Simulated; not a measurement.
**FH4OSi2 radical: single points with varied inputs**

Aim: run FH4OSi2 radical under a spread of inputs, and see what each costs and gives.

Program: an electronic-structure code, Gaussian basis. Level of theory: the settings change from run to run. These are calculated values, not measurements.

**1. The relaxed structure**

An earlier PBE0-D4 in a triple-zeta def2 set relaxation fixed the geometry.

SMILES `O[SiH](F)[SiH2]`, 8 atoms, charge 0, spin multiplicity 2.

Atoms are counted from 1 here; the program's logs count them from 0.

Bond lengths: O1–Si2 1.636 Å, O1–H5 0.958 Å, Si2–F3 1.601 Å, Si2–Si4 2.333 Å, Si2–H6 1.478 Å, Si4–H7 1.488 Å, Si4–H8 1.489 Å. Angles: Si2–O1–H5 118.7°, O1–Si2–F3 110.0°, O1–Si2–Si4 114.9°, O1–Si2–H6 105.0°, F3–Si2–Si4 105.6°, F3–Si2–H6 108.1°, Si4–Si2–H6 113.1°, Si2–Si4–H7 114.6°, Si2–Si4–H8 115.0°, H7–Si4–H8 110.3°.

**2. B97M-V/def2-mTZVP**

Options: multiplicity 4, restricted open-shell orbitals, a point charge of 0.50 e beside it.

File in.yaml:

```yaml
crystal:
  periodic: [false, false, false]
  atoms:
    - {symbol: O, position_ang: [0.842025, 0.494730, -1.543284]}
    - {symbol: Si, position_ang: [0.827363, 0.317161, 0.082773]}
    - {symbol: F, position_ang: [0.813598, 1.754130, 0.789231]}
    - {symbol: Si, position_ang: [-1.026233, -0.817764, 0.930775]}
    - {symbol: H, position_ang: [0.043287, 0.792839, -1.981304]}
    - {symbol: H, position_ang: [2.109823, -0.341676, 0.407203]}
    - {symbol: H, position_ang: [-1.209685, -2.192920, 0.392098]}
    - {symbol: H, position_ang: [-2.308079, -0.063599, 0.866808]}
basis:
  gaussian: {orbitals: def2-mTZVP, point_charges: [{charge: 0.50, position_ang: [4.766, -0.148, 0.841]}]}
magnetization: {spin_polarized: false, initial_magnetization: 3}
hamiltonian: {xc: {name: B97M-V}}
```

The run is started by

```sh
$ dft run in.yaml --threads 4 --pin off --events-out ev --progress --plain --max-ram 10444MiB
```

Output:

```text
Functional definition: B97M-V
  name "B97M-V"
  cite "Mardirossian & Head-Gordon, J. Chem. Phys. 142, 074111 (2015) doi:10.1063/1.4907719"
  cite "Becke, J. Chem. Phys. 107, 8554 (1997) doi:10.1063/1.475007"
  cite "Vydrov & Van Voorhis, J. Chem. Phys. 133, 244103 (2010) doi:10.1063/1.3521275"
  # Of w^i u^j: cxij and so on, Table III.
  parameter cx00 = 1.000
  parameter cx01 = 1.308
  parameter cx02 = 1.901
  parameter cx10 = 0.416
  parameter cx11 = 3.070
  parameter css00 = 1.000
  parameter css02 = -1.855
  parameter css10 = -5.668
  parameter css32 = -20.497
  parameter css42 = -20.364
  parameter cos00 = 1.000
  parameter cos01 = 1.573
  parameter cos03 = -6.298
  parameter cos10 = 2.535
  parameter cos32 = -6.427
  parameter b = 6.0
  parameter c = 0.01
  gx(w, u) = cx00 + cx01*u + cx02*u^2 + (cx10 + cx11*u)*w
  gss(w, u) = css00 + css02*u^2 + css10*w + (css32*w^3 + css42*w^4)*u^2
  gos(w, u) = cos00 + cos01*u + cos03*u^3 + cos10*w + cos32*w^3*u^2
  exchange = spin_sum(e_x_unif_s*gx(b97_w, b97_u_x))
  correlation = spin_sum(e_c_pw_mod_same_spin*gss(b97_w, b97_u_same))
      + integral(e_c_pw_mod_opposite_spin*gos(b97_w_opposite, b97_u_opposite)) + vv10(b, c)
899 factors; their error is unknown
mean field evaluation 1: about -20569.6450 eV, gradient 6.2e1 eV
mean field evaluation 2: about -20498.5937 eV, gradient 1.5e2 eV
mean field evaluation 4: about -20575.2220 eV, gradient 1.8e1 eV
mean field evaluation 8: about -20576.2314 eV, gradient 6.2e-1 eV
mean field evaluation 16: about -20576.2272 eV, gradient 2.6e-3 eV
mean field evaluation 32: about -20576.2168 eV, gradient 9.8e-1 eV
mean field evaluation 64: about -20557.6173 eV, gradient 2.3e1 eV
mean field -20576.22724782 eV, -756.1624042895 hartree, gradient 5.1e-5 eV, S^2 3.750000; 6 other end points of the search recorded, 0 dependent functions left out
reference -20576.22731871 eV, -756.1624068946 hartree; 26, 23 occupied and 73, 76 virtual orbitals, 899 factors
Total energy: -20576.22731871 eV, -756.1624068946 hartree
```

Wall time 12 s (4 threads of Arm Neoverse V1, shared host); peak memory 0.32 GiB.

**3. SVWN5/pcseg-2**

Set apart from the defaults: restricted open-shell orbitals, a grid of angular degree 47.

in.yaml: that of step 2 with these lines changed.

```diff
@@ -12,4 +12,5 @@
 basis:
-  gaussian: {orbitals: def2-mTZVP, point_charges: [{charge: 0.50, position_ang: [4.766, -0.148, 0.841]}]}
-magnetization: {spin_polarized: false, initial_magnetization: 3}
-hamiltonian: {xc: {name: B97M-V}}
+  gaussian: {orbitals: pcseg-2, final_grid: {core_spheres: 20, valence_spheres: 16, degree: 47}}
+magnetization: {spin_polarized: false, initial_magnetization: 1}
+hamiltonian: {xc: {name: SVWN5}}
+output: {forces: true}
```

The command is unchanged.

Output:

```text
Functional definition: SVWN5
  name "SVWN5"
  cite "Dirac, Proc. Camb. Phil. Soc. 26, 376 (1930) doi:10.1017/S0305004100016108"
  cite "Slater, Phys. Rev. 81, 385 (1951) doi:10.1103/PhysRev.81.385"
  cite "Vosko, Wilk & Nusair, Can. J. Phys. 58, 1200 (1980) doi:10.1139/p80-159"
  exchange = slater_x
  correlation = vwn5_c
1033 factors; their error is unknown
mean field evaluation 1: about -20486.0069 eV, gradient 6.9e1 eV
mean field evaluation 2: about -20426.2242 eV, gradient 1.6e2 eV
mean field evaluation 4: about -20493.4481 eV, gradient 1.6e1 eV
mean field evaluation 8: about -20493.8123 eV, gradient 1.1e-1 eV
mean field evaluation 16: about -20493.7661 eV, gradient 2.8e-3 eV
mean field -20493.76609267 eV, -753.1320127319 hartree, gradient 5.2e-5 eV, S^2 0.750000; 0 other end points of the search recorded, 0 dependent functions left out
the calculation of the forces begins
reference -20493.76613872 eV, -753.1320144244 hartree; 25, 24 occupied and 159, 160 virtual orbitals, 1033 factors
Total energy: -20493.76613872 eV, -753.1320144244 hartree
Atom 0 at     0.842025     0.494730    -1.543284 Å, force     0.444653    -0.186109     0.401187 eV/Å
Atom 1 at     0.827363     0.317161     0.082773 Å, force    -0.237674     0.037043    -0.003844 eV/Å
Atom 2 at     0.813598     1.754130     0.789231 Å, force    -0.011787    -0.075509    -0.040294 eV/Å
Atom 3 at    -1.026233    -0.817764     0.930775 Å, force     0.282594     0.172044    -0.026370 eV/Å
Atom 4 at     0.043287     0.792839    -1.981304 Å, force    -0.471282     0.179753    -0.296265 eV/Å
Atom 5 at     2.109823    -0.341676     0.407203 Å, force     0.150569    -0.058915     0.017374 eV/Å
Atom 6 at    -1.209685    -2.192920     0.392098 Å, force    -0.019206    -0.144270    -0.051357 eV/Å
Atom 7 at    -2.308079    -0.063599     0.866808 Å, force    -0.137868     0.075964    -0.000430 eV/Å
Dipole moment:    -0.270084    -0.149425    -0.140667 e Å
```

Wall time 2.4 s (4 threads of Arm Neoverse V1, shared host); peak memory 0.32 GiB.

Largest force 0.627 eV/Å, dipole 1.63 D.

**4. BLYP/def2-SVP**

Set apart from the defaults: atoms shaken by 0.08 Å, D4 dispersion.

File in.yaml:

```yaml
crystal:
  periodic: [false, false, false]
  atoms:
    - {symbol: O, position_ang: [0.922599, 0.487775, -1.616531]}
    - {symbol: Si, position_ang: [0.790222, 0.389067, 0.104951]}
    - {symbol: F, position_ang: [0.941095, 1.784716, 0.787728]}
    - {symbol: Si, position_ang: [-1.069116, -0.816651, 1.007038]}
    - {symbol: H, position_ang: [0.098625, 0.915888, -1.833587]}
    - {symbol: H, position_ang: [2.196993, -0.315374, 0.465581]}
    - {symbol: H, position_ang: [-1.174941, -2.030485, 0.355320]}
    - {symbol: H, position_ang: [-2.308171, -0.034840, 0.816067]}
basis:
  gaussian: {orbitals: def2-SVP}
magnetization: {spin_polarized: true, initial_magnetization: 1}
hamiltonian: {xc: {name: BLYP}, dispersion: d4}
output: {forces: true}
```

Launched as before.

Output:

```text
Functional definition: BLYP
  name "BLYP"
  cite "Becke, Phys. Rev. A 38, 3098 (1988) doi:10.1103/PhysRevA.38.3098"
  cite "Lee, Yang & Parr, Phys. Rev. B 37, 785 (1988) doi:10.1103/PhysRevB.37.785"
  parameter beta = 0.0042
  parameter a = 0.04918
  parameter b = 0.132
  parameter c = 0.2533
  parameter d = 0.349
  exchange = b88_x(beta = beta)
  correlation = lyp_c(a = a, b = b, c = c, d = d)
915 factors; their error is unknown
mean field evaluation 1: about -20567.8431 eV, gradient 4.5e1 eV
mean field evaluation 2: about -20498.2514 eV, gradient 1.2e2 eV
mean field evaluation 4: about -20574.7041 eV, gradient 1.3e1 eV
mean field evaluation 8: about -20575.2380 eV, gradient 2.2e-1 eV
mean field evaluation 16: about -20575.1625 eV, gradient 1.2e-4 eV
mean field -20575.16247054 eV, -756.1232744464 hartree, gradient 2.3e-5 eV, S^2 0.751951; 0 other end points of the search recorded, 0 dependent functions left out
the calculation of the forces begins
reference -20575.16279437 eV, -756.1232863469 hartree; 25, 24 occupied and 59, 60 virtual orbitals, 915 factors
Total energy: -20575.52975122 eV, -756.1367717623 hartree
Atom 0 at     0.922599     0.487775    -1.616531 Å, force     0.279239    -0.339143     1.761184 eV/Å
Atom 1 at     0.790222     0.389067     0.104951 Å, force     2.382071    -3.877788    -1.247157 eV/Å
Atom 2 at     0.941095     1.784716     0.787728 Å, force    -0.189377     2.993119     1.209171 eV/Å
Atom 3 at    -1.069116    -0.816651     1.007038 Å, force     0.814760     2.488535     0.777922 eV/Å
Atom 4 at     0.098625     0.915888    -1.833587 Å, force    -1.159332     0.643401    -1.136752 eV/Å
Atom 5 at     2.196993    -0.315374     0.465581 Å, force    -1.346008     0.321361    -0.274019 eV/Å
Atom 6 at    -1.174941    -2.030485     0.355320 Å, force    -0.253497    -2.417130    -1.147196 eV/Å
Atom 7 at    -2.308171    -0.034840     0.816067 Å, force    -0.527857     0.187645     0.056846 eV/Å
Dipole moment:    -0.443978    -0.067290    -0.001722 e Å
```

Run time: 1.2 s. Hardware: 4 threads of Arm Neoverse V1, shared host.

Largest force 4.719 eV/Å, dipole 2.16 D, ⟨S²⟩ 0.752.

**5. HSE06/ANO-RCC-VTZP**

This run has charge -1, multiplicity 1.

File in.yaml:

```yaml
crystal:
  periodic: [false, false, false]
  atoms:
    - {symbol: O, position_ang: [0.842025, 0.494730, -1.543284]}
    - {symbol: Si, position_ang: [0.827363, 0.317161, 0.082773]}
    - {symbol: F, position_ang: [0.813598, 1.754130, 0.789231]}
    - {symbol: Si, position_ang: [-1.026233, -0.817764, 0.930775]}
    - {symbol: H, position_ang: [0.043287, 0.792839, -1.981304]}
    - {symbol: H, position_ang: [2.109823, -0.341676, 0.407203]}
    - {symbol: H, position_ang: [-1.209685, -2.192920, 0.392098]}
    - {symbol: H, position_ang: [-2.308079, -0.063599, 0.866808]}
basis:
  gaussian: {orbitals: ANO-RCC-VTZP}
total_charge: -1
hamiltonian: {xc: {name: HSE06}}
output: {forces: true}
```

Launched as before.

Output:

```text
Functional definition: HSE06
  name "HSE06"
  cite "Heyd, Scuseria & Ernzerhof, J. Chem. Phys. 118, 8207 (2003) doi:10.1063/1.1564060"
  cite "Krukau, Vydrov, Izmaylov & Scuseria, J. Chem. Phys. 125, 224106 (2006) doi:10.1063/1.2404663"
  cite "Heyd & Scuseria, J. Chem. Phys. 120, 7274 (2004) doi:10.1063/1.1668634"
  cite "Ernzerhof & Perdew, J. Chem. Phys. 109, 3313 (1998) doi:10.1063/1.476928"
  cite "Perdew, Burke & Ernzerhof, Phys. Rev. Lett. 77, 3865 (1996) doi:10.1103/PhysRevLett.77.3865"
  parent pbe
  parameter a = 0.25
  parameter omega = 0.11/bohr
  # The whole range is PBE's own exchange, as in plane waves. The composition of these papers is wPBEh.
  exchange = pbe_x - a*pbe_x_sr(omega) + a*exact_x_sr(omega)
  correlation = pbe_c
1383 factors; their error is unknown
107 factors; integrals over basis functions are off by at most 1.9e-6 eV
mean field evaluation 1: about -20611.9085 eV, gradient 3.4e1 eV
mean field evaluation 2: about -20606.3983 eV, gradient 5.5e1 eV
mean field evaluation 4: about -20614.9959 eV, gradient 3.4e0 eV
mean field evaluation 8: about -20615.0299 eV, gradient 3.8e-2 eV
mean field evaluation 16: about -20615.2077 eV, gradient 8.9e-5 eV
mean field -20615.20767419 eV, -757.5949085368 hartree, gradient 1.7e-5 eV, S^2 0.000000; 0 other end points of the search recorded, 0 dependent functions left out
the calculation of the forces begins
reference -20615.20774370 eV, -757.5949110914 hartree; 25, 25 occupied and 159, 159 virtual orbitals, 1383 factors
Total energy: -20615.20774370 eV, -757.5949110914 hartree
Relativity: scalar
Atom 0 at     0.842025     0.494730    -1.543284 Å, force     0.942967     0.678770    -1.358065 eV/Å
Atom 1 at     0.827363     0.317161     0.082773 Å, force    -2.227552    -1.758665     0.505446 eV/Å
Atom 2 at     0.813598     1.754130     0.789231 Å, force     0.413406     1.015940     0.213417 eV/Å
Atom 3 at    -1.026233    -0.817764     0.930775 Å, force     0.872515     0.099128     1.298707 eV/Å
Atom 4 at     0.043287     0.792839    -1.981304 Å, force    -0.071758    -0.222691     0.354858 eV/Å
Atom 5 at     2.109823    -0.341676     0.407203 Å, force     0.354082     0.115274    -0.069426 eV/Å
Atom 6 at    -1.209685    -2.192920     0.392098 Å, force    -0.082980    -0.108896    -0.534220 eV/Å
Atom 7 at    -2.308079    -0.063599     0.866808 Å, force    -0.200681     0.181141    -0.410716 eV/Å
Dipole moment:     0.543250     0.588857    -0.582571 e Å
```

Wall time 6.5 s (4 threads of Arm Neoverse V1, shared host); peak memory 0.63 GiB.

Largest force 2.883 eV/Å.

**6. SPW92/def2-TZVPD**

This run has atoms shaken by 0.08 Å, relativity set to none.

File in.yaml:

```yaml
crystal:
  periodic: [false, false, false]
  atoms:
    - {symbol: O, position_ang: [0.858726, 0.324353, -1.615197]}
    - {symbol: Si, position_ang: [0.702991, 0.222336, 0.095266]}
    - {symbol: F, position_ang: [0.604006, 1.792002, 0.900649]}
    - {symbol: Si, position_ang: [-1.063380, -0.888208, 0.851109]}
    - {symbol: H, position_ang: [0.006202, 0.953523, -2.093552]}
    - {symbol: H, position_ang: [2.056441, -0.493463, 0.429919]}
    - {symbol: H, position_ang: [-1.125334, -2.202451, 0.356634]}
    - {symbol: H, position_ang: [-2.353862, -0.135821, 0.811611]}
basis:
  gaussian: {orbitals: def2-TZVPD}
magnetization: {spin_polarized: true, initial_magnetization: 1}
hamiltonian: {xc: {name: SPW92}, pseudopotentials: {relativity: none}}
```

Same command.

Output:

```text
Functional definition: SPW92
  name "SPW92"
  cite "Dirac, Proc. Camb. Phil. Soc. 26, 376 (1930) doi:10.1017/S0305004100016108"
  cite "Slater, Phys. Rev. 81, 385 (1951) doi:10.1103/PhysRev.81.385"
  cite "Perdew & Wang, Phys. Rev. B 45, 13244 (1992) doi:10.1103/PhysRevB.45.13244"
  exchange = slater_x
  correlation = pw_c
1135 factors; their error is unknown
mean field evaluation 1: about -20484.2403 eV, gradient 4.7e1 eV
mean field evaluation 2: about -20408.7332 eV, gradient 1.3e2 eV
mean field evaluation 4: about -20491.0916 eV, gradient 1.5e1 eV
mean field evaluation 8: about -20491.7948 eV, gradient 1.5e-1 eV
mean field evaluation 16: about -20491.7831 eV, gradient 3.2e-4 eV
mean field -20491.78308558 eV, -753.0591385655 hartree, gradient 1.1e-5 eV, S^2 0.752012; 0 other end points of the search recorded, 0 dependent functions left out
reference -20491.78314071 eV, -753.0591405915 hartree; 25, 24 occupied and 177, 178 virtual orbitals, 1135 factors
Total energy: -20491.78314071 eV, -753.0591405915 hartree
```

Run time: 1.6 s. Hardware: 4 threads of Arm Neoverse V1, shared host; peak memory 0.28 GiB.

⟨S²⟩ 0.752.

[end of part 1 of 2]
